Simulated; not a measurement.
# InSe: a relaxation

The task: find the equilibrium cell of InSe.

Program: an electronic-structure code. Level of theory: DFT LDA, scalar-relativistic, plane waves, PAW. These are calculated values, not measurements.

1 further run of the same task is left out (it didn't finish). Runs told in other sessions of the task aren't counted.

### 1 The system as given

The structure is hexagonal, space group P-6m2 (No. 187). The conventional cell has a = 4.047 Å, b = 4.047 Å, c = 18.052 Å, α = 90.00°, β = 90.00°, γ = 120.00°. In (site symmetry 3m) has 3 Se at 2.65 Å and 1 In at 2.79 Å in its first shell of neighbours. Se (site symmetry 3m) has 3 In at 2.65 Å in its first shell of neighbours.

Structure file:

```cif
data_structure
_symmetry_space_group_name_H-M 'P-6m2'
_symmetry_Int_Tables_number 187
_cell_length_a 4.0473
_cell_length_b 4.0473
_cell_length_c 18.0521
_cell_angle_alpha 90.000
_cell_angle_beta 90.000
_cell_angle_gamma 120.000
_cell_volume 256.09
loop_
_atom_site_label
_atom_site_type_symbol
_atom_site_symmetry_multiplicity
_atom_site_Wyckoff_symbol
_atom_site_fract_x
_atom_site_fract_y
_atom_site_fract_z
_atom_site_occupancy
In1 In 2 g 0.00000 0.00000 0.57739 1
In2 In 2 h 0.33333 0.66667 0.92261 1
Se1 Se 2 i 0.66667 0.33333 0.85300 1
Se2 Se 2 h 0.33333 0.66667 0.64702 1
```

The structure comes from the Materials Project (structure only).

### 2 Quick check of gap, pressure and forces

File input.yaml:

```yaml
crystal:
  lattice:
    - [4.0473293151, 0.0, 0.0]
    - [-2.0236646576, 3.5050900044, 0.0]
    - [0.0, 0.0, 18.05206491]
  atoms:
    - { symbol: In, position: [0.0, 0.0, 0.57739368] }
    - { symbol: In, position: [0.0, 0.0, 0.42260632] }
    - { symbol: In, position: [0.33333333, 0.66666667, 0.92260951] }
    - { symbol: In, position: [0.33333333, 0.66666667, 0.07739049] }
    - { symbol: Se, position: [0.66666667, 0.33333333, 0.85300007] }
    - { symbol: Se, position: [0.66666667, 0.33333333, 0.14699993] }
    - { symbol: Se, position: [0.33333333, 0.66666667, 0.64701572] }
    - { symbol: Se, position: [0.33333333, 0.66666667, 0.35298428] }
basis:
  ecutwfc: 420
kpoints:
  mp_grid: { grid: [6, 6, 1] }
hamiltonian:
  xc: lda
scf:
  occupations: { method: gaussian, width: 0.1 }
output:
  forces: true
  stress: true
  eigenvalues: true
```

Launch:

```sh
$ dft run input.yaml --threads 2 --pin off --max-ram 5120MiB --backend cpu --events-out ev --progress --plain --runs-dir out
```

The log of the run, cut to the lines that bear on the results:

```text
[...]
SCF converged after 7 iterations
Free energy (F): -43365.257252 eV
[...]
E sigma→0 (E₀):  -43365.257248 eV
Entropy (-TS):   -0.000006 eV (-0.001 meV/atom)
Fermi energy:    5.870084 eV
[...]
--- Forces (eV/Å), atoms counted from 1 ---
  atom   1  In    -0.00000000     0.00000000    -0.02155653
  atom   2  In    -0.00000000     0.00000000     0.02155653
  atom   3  In    -0.00000000     0.00000000     0.02295946
  atom   4  In    -0.00000000     0.00000000    -0.02295946
  atom   5  Se     0.00000000     0.00000000     0.15530107
  atom   6  Se     0.00000000     0.00000000    -0.15530107
  atom   7  Se     0.00000000     0.00000000    -0.15459830
  atom   8  Se     0.00000000     0.00000000     0.15459830
[...]
--- Stress (GPa, compression-positive) ---
       -2.325813      -0.000000       0.000000
       -0.000000      -2.325813       0.000000
        0.000000       0.000000      -2.119530
  P = ⅓ Tr σ = -2.2571 GPa (-22.571 kbar)
--- Band table (eV; the first three rows and the last of 7) ---
[...]
```

Run time: 2.4 s. Hardware: 2 threads of Intel Xeon 6975P-C (Granite Rapids), shared host; peak memory 0.57 GiB.

Read-out: pressure -2.3 GPa, largest force 0.16 eV/Å, gap on this mesh 0.50 eV. The gap decides the next run's mesh: 12×12×2 points and a smearing of 0.02 eV.

(Part 1 of 3 ends here.)
